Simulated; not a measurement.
# InWS4: from a guess to a relaxed structure

Aim: relax a trial structure of InWS4 and see where it ends.

Method: DFT PBE, scalar-relativistic, plane waves, PAW.

1 further run of the same task is left out (set aside as unsound or not needed).

## Step 1: The system as given

It takes space group F-43m (No. 216, cubic). Conventional cell: a = 7.969 Å, b = 7.969 Å, c = 7.969 Å, α = 90.00°, β = 90.00°, γ = 90.00°. In (site symmetry -43m) is surrounded by 12 S at 3.31 Å and 4 W at 3.45 Å. W (site symmetry -43m) is surrounded by 12 S at 3.30 Å and 4 In at 3.45 Å. S (site symmetry 3m) has 6 S at 2.80 to 2.83 Å and 3 W at 3.30 Å and 3 In at 3.31 Å as nearest neighbours.

As a file:

```cif
data_structure
_symmetry_space_group_name_H-M 'P 1'
_symmetry_Int_Tables_number 1
_cell_length_a 5.6351
_cell_length_b 5.6351
_cell_length_c 5.6351
_cell_angle_alpha 60.000
_cell_angle_beta 60.000
_cell_angle_gamma 60.000
_cell_volume 126.53
loop_
_atom_site_label
_atom_site_type_symbol
_atom_site_fract_x
_atom_site_fract_y
_atom_site_fract_z
_atom_site_occupancy
In1 In 0.25000 0.25000 0.25000 1
W1 W 0.00000 0.00000 0.00000 1
S1 S 0.12283 0.62572 0.62572 1
S2 S 0.62572 0.12283 0.62572 1
S3 S 0.62572 0.62572 0.62572 1
S4 S 0.62572 0.62572 0.12283 1
```

A structure generator made this guess: species swapped into a database cell of CaInCu4 (F-43m, No. 216), with In on the Ca sites, W on the In sites and S on the Cu sites. The dimensions are guesses.

## Step 2: Probe: one point on a coarse mesh

input.yaml reads:

```yaml
crystal:
  lattice:
    - [0.0, 3.9846072, 3.9846072]
    - [3.9846072, 0.0, 3.9846072]
    - [3.9846072, 3.9846072, 0.0]
  atoms:
    - { symbol: In, position: [0.25, 0.25, 0.25] }
    - { symbol: W, position: [0.0, 0.0, 0.0] }
    - { symbol: S, position: [0.12282759, 0.62572414, 0.62572414] }
    - { symbol: S, position: [0.62572414, 0.12282759, 0.62572414] }
    - { symbol: S, position: [0.62572414, 0.62572414, 0.62572414] }
    - { symbol: S, position: [0.62572414, 0.62572414, 0.12282759] }
basis:
  ecutwfc: 420
kpoints:
  mp_grid: { grid: [4, 4, 4] }
hamiltonian:
  xc: pbe
scf:
  occupations: { method: gaussian, width: 0.1 }
  lower_state_search: "off"
output:
  forces: true
  stress: true
  eigenvalues: true
```

Launch:

```sh
$ dft run input.yaml --threads 1 --pin off --max-ram 2560MiB --backend cpu --events-out ev --progress --plain --runs-dir out
```

Log, shortened:

```text
[...]
SCF converged after 6 iterations
Free energy (F): -19581.967978 eV
[...]
E sigma→0 (E₀):  -19581.936398 eV
Entropy (-TS):   -0.063159 eV (-10.527 meV/atom)
Fermi energy:    8.966041 eV
[...]
--- Forces (eV/Å), atoms counted from 1 ---
  atom   1  In    -0.00000000     0.00000000     0.00000000
  atom   2  W      0.00000000    -0.00000000     0.00000000
  atom   3  S      0.08894109    -0.08894109    -0.08894109
  atom   4  S     -0.08894109     0.08894109    -0.08894109
  atom   5  S      0.08894109     0.08894109     0.08894109
  atom   6  S     -0.08894109    -0.08894109     0.08894109
[...]
--- Stress (GPa, compression-positive) ---
      -10.197435       0.000000       0.000000
        0.000000     -10.197435      -0.000000
        0.000000      -0.000000     -10.197435
  P = ⅓ Tr σ = -10.1974 GPa (-101.974 kbar)
--- Band table (eV; the first three rows and the last of 8) ---
[...]
```

Wall time 6.5 s (1 thread of Intel Xeon at 2.50GHz (Skylake/Cascade Lake), shared host); peak memory 0.38 GiB.

The probe gives pressure -10.2 GPa, largest force 0.15 eV/Å, gap on this mesh none (metal). A cheap, loose relaxation comes first.

## Step 3: A loose first relaxation

input.yaml: that of step 2 with these lines changed.

```diff
@@ -25 +25,9 @@
   eigenvalues: true
+  populations: true
+magnetization:
+  spin_polarized: true
+relax:
+  adjacent_minimum: "off"
+  f_tol: 0.04
+  max_steps: 70
+  cell: { stress_tol: 0.4 }
```

Launch:

```sh
$ dft run input.yaml --threads 1 --pin off --max-ram 2560MiB --backend cpu --events-out ev --progress --plain --runs-dir out
```

Log:

```text
Warning: RAYON_NUM_THREADS=1 ignored (pool sized by the plan → 1); use --threads N
band count auto-derived: 34 (N_el = 51.0; filled up to band 26; 32 by the electrons, moments and atoms)
Engine: dft, x86_64-unknown-linux-gnu
Pseudopotentials: kind: paw
Pseudopotential: In, paw, valence charge 13, recommended cutoff 420 eV (normal), In.paw
Pseudopotential: W, paw, valence charge 14, recommended cutoff 420 eV (normal), W.paw
Pseudopotential: S, paw, valence charge 6, recommended cutoff 420 eV (normal), S.paw
Functional definition: PBE
  parameter kappa = 0.804
  parameter beta = 0.06672455060314922
  exchange = pbe_x(kappa = kappa, mu = beta*pi^2/3)
  correlation = pbe_c(beta = beta)
Crystal: 6 atoms, lattice volume = 126.528 Å³
Basis set: ecut = 420 eV, 2445 PW (Γ), exchange–correlation on 80×80×80 points (8 copies of the dense FFT grid, shifted against one another)
Bands: 34, of which v1, the nominal top of the filled ones, is band 26 counted from 1 (25 counted from 0)
Symmetry: 24 space group operations
Space group: F-43m (ITA 216), of the structure as read, at distance tolerance 5.0e-5 Å
k-points: 8 of 64 (time reversal used)
Non-local potential: In, projectors of the file, l = 0: 2, l = 1: 2, l = 2: 2, l = 3: 2
Non-local potential: W, projectors of the file, l = 0: 3, l = 1: 2, l = 2: 2, l = 3: 1
Non-local potential: S, projectors of the file, l = 0: 2, l = 1: 2, l = 2: 2
PAW form: soft (Blöchl's): semilocal exchange-correlation on the pseudo side does not see the compensation charge
PAW one-centre angular grid: In, 590 points (default); XC on 64 Gauss nodes
PAW one-centre angular grid: W, 590 points (default); XC on 64 Gauss nodes
PAW one-centre angular grid: S, 110 points (default); XC on 64 Gauss nodes
Initial density: superposition of atomic densities (chi_scale 0.1, normalization cell, long waves kept (reshape's long-wave potential 0.01 eV rms))
Initial wavefunctions: pseudopotential atomic-orbital guess
Functional: x = pbe(κ = 0.804, μ = 0.2195149727645171), c = pbe(β = 0.06672455060314922)
SCF iter   1: F=—  HF=-19582.910770 eV  |F-HF|=—  |Δ(HF+E_count)|=         —  Δρ=2.00e-2 (↑2.00e-2 ↓2.00e-2)  dr2=4.78e0  dr2_m=0.00e0  M=0.000 μB ∫|m|=0.000 μB  β_m=0.30  ethr=3.10e-3  ⟨swp⟩=6.0  Hψ=1216  notcnv=0
preconditioner: auto → Kerker (q_TF=auto, 2.345 Å⁻¹)  [metal: Δε(μ)=0.057 eV  Ē_g=9.464 eV  σ=0.100 eV  W_gap=0.30  n_scr=26 (ndim 8)  ℏωp=21.6 eV  f_vac=0.000  D(μ)=13.14/eV (n_scr^D=168)]
spin=Collinear: Kerker preconditioning applied to the charge; magnetization (m = ρ↑ − ρ↓) channel mixes plain (no charge-response kernel on spin).
SCF iter   2: F=—  HF=-19582.373258 eV  |F-HF|=—  |Δ(HF+E_count)|=   5.38e-1  Δρ=1.27e-2 (↑1.27e-2 ↓1.27e-2)  dr2=1.88e0  dr2_m=0.00e0  M=0.000 μB ∫|m|=0.000 μB  β_m=0.35  ethr=3.10e-3  ⟨swp⟩=2.0  Hψ=373  notcnv=0  defer=13
SCF iter   3: F=—  HF=-19576.996562 eV  |F-HF|=—  |Δ(HF+E_count)|=    5.38e0  Δρ=6.08e-2 (↑6.08e-2 ↓5.63e-2)  dr2=7.01e-1  dr2_m=3.91e0  M=8.667 μB ∫|m|=8.670 μB  ethr=3.10e-3  ⟨swp⟩=1.0  Hψ=257  notcnv=0  defer=13
Mixer restart at iter 3: flushing history
SCF iter   4: F=—  HF=-19581.761004 eV  |F-HF|=—  |Δ(HF+E_count)|=         —  Δρ=2.23e-2 (↑2.23e-2 ↓2.08e-2)  dr2=4.50e-1  dr2_m=4.86e-1  M=4.900 μB ∫|m|=4.914 μB  β_m=0.35  ethr=1.37e-3  ⟨swp⟩=4.1  Hψ=1472  notcnv=0  defer=27
SCF iter   5: F=—  HF=-19582.021742 eV  |F-HF|=—  |Δ(HF+E_count)|=   2.61e-1  Δρ=1.83e-2 (↑1.83e-2 ↓1.82e-2)  dr2=2.55e-1  dr2_m=3.57e-1  M=4.238 μB ∫|m|=4.257 μB  β_m=0.67  ethr=8.82e-4  ⟨swp⟩=1.6  Hψ=651  notcnv=0  defer=20
SCF iter   6: F=—  HF=-19582.407496 eV  |F-HF|=—  |Δ(HF+E_count)|=   3.86e-1  Δρ=1.06e-2 (↑1.06e-2 ↓4.62e-3)  dr2=3.36e-1  dr2_m=4.93e-2  M=3.798 μB ∫|m|=3.901 μB  β_m=0.70  ethr=4.99e-4  ⟨swp⟩=2.3  Hψ=928  notcnv=0  defer=20
SCF iter   7: F=—  HF=-19582.438888 eV  |F-HF|=—  |Δ(HF+E_count)|=   3.14e-2  Δρ=4.20e-3 (↑4.20e-3 ↓2.55e-3)  dr2=2.96e-2  dr2_m=8.40e-3  M=3.282 μB ∫|m|=3.974 μB  β_m=0.81  ethr=4.99e-4  ⟨swp⟩=1.8  Hψ=731  notcnv=0  defer=16
SCF iter   8: F=—  HF=-19582.443714 eV  |F-HF|=—  |Δ(HF+E_count)|=   4.83e-3  Δρ=1.51e-3 (↑1.51e-3 ↓1.04e-3)  dr2=1.10e-3  dr2_m=1.75e-3  M=3.399 μB ∫|m|=4.021 μB  β_m=0.90  ethr=5.80e-5  ⟨swp⟩=1.4  Hψ=617  notcnv=0  defer=16
SCF iter   9: F=—  HF=-19582.446901 eV  |F-HF|=—  |Δ(HF+E_count)|=   3.19e-3  Δρ=6.93e-4 (↑3.75e-4 ↓6.93e-4)  dr2=4.80e-4  dr2_m=2.18e-4  M=3.453 μB ∫|m|=4.092 μB  β_m=0.95  ethr=2.16e-6  ⟨swp⟩=2.1  Hψ=878  notcnv=0  defer=16
SCF iter  10: F=—  HF=-19582.447386 eV  |F-HF|=—  |Δ(HF+E_count)|=   4.86e-4  Δρ=1.14e-4 (↑6.02e-5 ↓1.14e-4)  dr2=5.89e-5  dr2_m=5.23e-6  M=3.445 μB ∫|m|=4.138 μB  β_m=0.98  ethr=9.41e-7  ⟨swp⟩=2.0  Hψ=812  notcnv=0  defer=16
SCF iter  11: F=—  HF=-19582.447394 eV  |F-HF|=—  |Δ(HF+E_count)|=   7.61e-6  Δρ=6.59e-5 (↑5.30e-5 ↓6.59e-5)  dr2=1.34e-5  dr2_m=2.54e-6  M=3.447 μB ∫|m|=4.145 μB  β_m=0.99  ethr=1.16e-7  ⟨swp⟩=2.3  Hψ=751  notcnv=0  defer=16
SCF iter  12: F=—  HF=-19582.447396 eV  |F-HF|=—  |Δ(HF+E_count)|=   1.83e-6  Δρ=1.20e-5 (↑1.03e-5 ↓1.20e-5)  dr2=3.18e-7  dr2_m=1.11e-7  M=3.446 μB ∫|m|=4.147 μB  β_m=0.99  ethr=2.63e-8  ⟨swp⟩=1.8  Hψ=702  notcnv=0  defer=16
SCF iter  13: F=-19582.447396 eV  HF=-19582.447396 eV  |F-HF|=4.30e-8  |Δ(HF+E_count)|=   1.37e-7  Δρ=3.03e-6 (↑3.03e-6 ↓1.68e-6)  dr2=5.24e-8  dr2_m=2.32e-9  M=3.446 μB ∫|m|=4.147 μB  ethr=1.96e-10  ⟨swp⟩=8.2  Hψ=2315  notcnv=0
SCF 1 converged in 13 iterations: F = -19582.447396 eV  dr2 = 5.24e-8
relax step   1: F+E_penalty+E_count = -19582.44739590 eV  Δ(F+E_penalty+E_count) = +0.000e0 eV  max|allowed force component| = 5.208e-2 eV/Å  Δτ_max = 0.0000 Å  P = -6.571 GPa  Ω = 126.528 Å³  (13 SCF iters, dr2 threshold 1.00e-7 eV, accepted)
[... 20 lines left out ...]
relax step   2: F+E_penalty+E_count = -19582.90024291 eV  Δ(F+E_penalty+E_count) = -4.528e-1 eV  max|allowed force component| = 5.754e-2 eV/Å  Δτ_max = 0.0028 Å  P = -1.695 GPa  Ω = 109.740 Å³  energy of the carried Pulay correction = +2.097e-3 eV  (10 SCF iters, dr2 threshold 6.00e-7 eV, accepted)
[... 15 lines left out ...]
relax step   3: F+E_penalty+E_count = -19582.91072013 eV  Δ(F+E_penalty+E_count) = -1.048e-2 eV  max|allowed force component| = 3.524e-2 eV/Å  Δτ_max = 0.0167 Å  P = +1.376 GPa  Ω = 104.871 Å³  energy of the carried Pulay correction = +2.763e-3 eV  (8 SCF iters, dr2 threshold 6.00e-7 eV, accepted)
[... 12 lines left out ...]
relax step   4: F+E_penalty+E_count = -19582.91917329 eV  Δ(F+E_penalty+E_count) = -8.453e-3 eV  max|allowed force component| = 2.400e-3 eV/Å  Δτ_max = 0.0049 Å  P = -0.076 GPa  Ω = 106.930 Å³  energy of the carried Pulay correction = +2.478e-3 eV  (7 SCF iters, dr2 threshold 6.00e-7 eV, accepted)
[... 11 lines left out ...]
relax step   5: F+E_penalty+E_count = -19582.91708424 eV  Δ(F+E_penalty+E_count) = +2.089e-3 eV  max|allowed force component| = 2.368e-3 eV/Å  Δτ_max = 0.0000 Å  P = -0.083 GPa  Ω = 106.930 Å³  stress off target by 8.26e-2 GPa  SCF on the basis re-selected at this cell (its energy is not comparable with the rows above)  (5 SCF iters)
basis re-selected at this cell: Δ(F+E_penalty+E_count) = +2.089e-3 eV, ΔP = -0.007 GPa vs the last step (what re-selecting the basis moved, of the pressure what is left beyond the Pulay correction that the steps carried, after the strain that the cell walked since its last selection, with what the two solves' SCF thresholds leave and, on support functions, any second-order correction that the steps lacked; it is no measure of the basis error at this ecutwfc). The dense FFT grid was sized anew with the basis: this SCF ran on 36×36×36 points, the steps before it on 40×40×40, so part of this shift can come from that change (see relax.cell in the input reference). This SCF's stress stands 8.26e-2 GPa from its target on what of the cell is left free (relax.cell.stress_tol is 4.00e-1 GPa) and its largest allowed force component is 2.37e-3 eV/Å (relax.f_tol is 4.00e-2 eV/Å): within both
SCF converged after 5 iterations
Magnetization: 2.1924 μB (26.5962 up, 24.4038 down)
Absolute magnetization: 2.4108 μB (∫|ρ↑−ρ↓|, with the PAW one-centre terms)
Spin contamination: 0.1671 ħ² per cell (⟨S²⟩ above its minimum at these occupations)
Per-site moments (μB) at R_I (Å): [(0.013504272155905522, 1.2902017795435101), (1.71754710610931, 1.286863347305929), (0.007077433126484273, 1.0831756993966224), (0.00707743312648439, 1.0831756993966224), (0.007077433126484204, 1.0831756993966224), (0.007077433126484183, 1.0831756993966224)]
Free energy (F): -19582.917084 eV
Harris-Foulkes:  -19582.917084 eV  (|F-HF|=4.40e-10)
Internal energy: -19582.894681 eV  (E = F + TS)
E sigma→0 (E₀):  -19582.905883 eV
Entropy (-TS):   -0.022403 eV (-3.734 meV/atom)
Fermi energy:    11.702555 eV
--- Per-component energies (eV) ---
  E_band       = -127.062186
  E_kinetic    = 1108.016167
  E_local      = -2235.535320  (includes V_loc(G=0)·N_el)
  E_nonlocal   = 489.071553
  E_hartree    = 818.790258
  E_xc         = -865.237503
  E_vxc        = -680.837302  (∫ρ·V_xc dr)
  E_paw        = -15116.455938  (= ΣΔE_a)
  E_vpaw       = -445.359160  (= ΣTr[D̂ρ^β])
  E_aug_tail   = -0.000027  (compensation charges beyond the density's cutoff)
  E_ewald      = -3781.543871
  E_smearing   = -0.022403  (= −TS)
  E_closure    = 0.000000  (closes the sum)
  Σ components = -19582.917084   (vs F -19582.917084, Δ=0.00e0)
--- Forces (eV/Å), atoms counted from 1 ---
  atom   1  In    -0.00000000     0.00000000    -0.00000000
  atom   2  W      0.00000000    -0.00000000    -0.00000000
  atom   3  S     -0.00236767     0.00236767     0.00236767
  atom   4  S      0.00236767    -0.00236767     0.00236767
  atom   5  S     -0.00236767    -0.00236767    -0.00236767
  atom   6  S      0.00236767     0.00236767    -0.00236767
  max |Σ_I F_I| component: 4.03e-17 eV/Å
--- Stress (GPa, compression-positive) ---
       -0.082581       0.000000       0.000000
        0.000000      -0.082581      -0.000000
        0.000000      -0.000000      -0.082581
  P = ⅓ Tr σ = -0.0826 GPa (-0.826 kbar)
--- Band table (eV; the first three rows and the last of 16) ---
  k-point 0 ↑: bands = ["-63.3919", "-27.6980", "-27.6980", "-27.6980", "-4.9618", "-2.7733", "-2.7733", "-2.7733", "-2.7428", "-2.7428", "-0.3873", "-0.3873", "-0.3873", "2.9901", "5.1753", "5.1753", "5.1753", "6.5245", "6.5245", "6.8720", "10.7507", "10.7507", "10.7507", "12.2374", "12.2374", "12.4857", "12.4857", "12.4857", "13.0574", "13.0574", "13.0574", "13.2773", "13.8130", "13.8130"]
[... 3 lines left out ...]
--- Relaxed structure (4 steps of the walk, 4 accepted, 1 SCFs on fresh bases) ---
  F+E_penalty+E_count = -19582.91708424 eV   max|allowed force component| = 2.368e-3 eV/Å   (the final SCF, on the basis selected at the relaxed cell)
  cell:  # Å, volume = 106.9302 Å³
    - [-6.235485216964711e-33, 3.767241244641026, 3.767241244641026]
    - [3.767241244641026, -9.299078737132688e-33, 3.767241244641026]
    - [3.767241244641026, 3.767241244641026, -9.980584128201916e-33]
  atoms:
    - { symbol: In, position: [0.25, 0.25, 0.25] }
    - { symbol: W, position: [1.8846140290422497e-17, 1.9136377761588504e-17, 1.9199867208406064e-17] }
    - { symbol: S, position: [0.11965602462321268, 0.6267813251255957, 0.6267813251255957] }
    - { symbol: S, position: [0.6267813251255957, 0.11965602462321268, 0.6267813251255957] }
    - { symbol: S, position: [0.6267813251255957, 0.6267813251255957, 0.6267813251255957] }
    - { symbol: S, position: [0.6267813251255957, 0.6267813251255957, 0.11965602462321268] }
--- Löwdin populations: 6 sites ---
  site symbol       q [e]    m [muB]
     0     In     13.1056     0.0462
     1      W     13.4133     2.0579
     2      S      6.0052     0.0079
     3      S      6.0052     0.0079
     4      S      6.0052     0.0079
     5      S      6.0052     0.0079
  spilling = 0.009028 (of n_electrons = 51.000000)
```

Wall time 74 s (1 thread of Intel Xeon at 2.50GHz (Skylake/Cascade Lake), shared host); peak memory 0.44 GiB.

Relaxation path:

```
step  energy from step 1 (eV/cell)  largest force component (eV/Å)  pressure (GPa)  volume (Å³)
   1                        0.0000                          0.0521           -6.57       126.53
   2                       -0.4528                          0.0575           -1.70       109.74
   3                       -0.4633                          0.0352            1.38       104.87
   4                       -0.4718                          0.0024           -0.08       106.93
   5                       -0.4697                          0.0024           -0.08       106.93
```

Step 1 is the start. Step 5 repeats the geometry before it on a plane-wave basis chosen anew for that cell, so its energy need not be comparable with the rows above.

Lengths and angles in the start's conventional setting:

|  | before | after | change |
| --- | --- | --- | --- |
| a (Å) | 7.969 | 7.534 | -5.5 % |
| b (Å) | 7.969 | 7.534 | -5.5 % |
| c (Å) | 7.969 | 7.534 | -5.5 % |
| volume (Å³/atom) | 21.09 | 17.82 | -15.5 % |
| shortest distance (Å) | 2.801 | 2.626 | -6.3 % |
| space group (0.01 Å) | F-43m | F-43m | same |

Forces and stress were held to the start's 24 operations: a distortion of lower symmetry was not tested.

Per atom:

```
atom  moment in the atom's sphere (μB)  Löwdin electrons
 In1                              0.01             13.11
  W2                              1.72             13.41
  S3                              0.01              6.01
  S4                              0.01              6.01
  S5                              0.01              6.01
  S6                              0.01              6.01
```

The Löwdin counts miss 0.46 of the 51 electrons, which the atomic orbitals do not span, so they are no charges.

(Continued in part 2 of 3.)
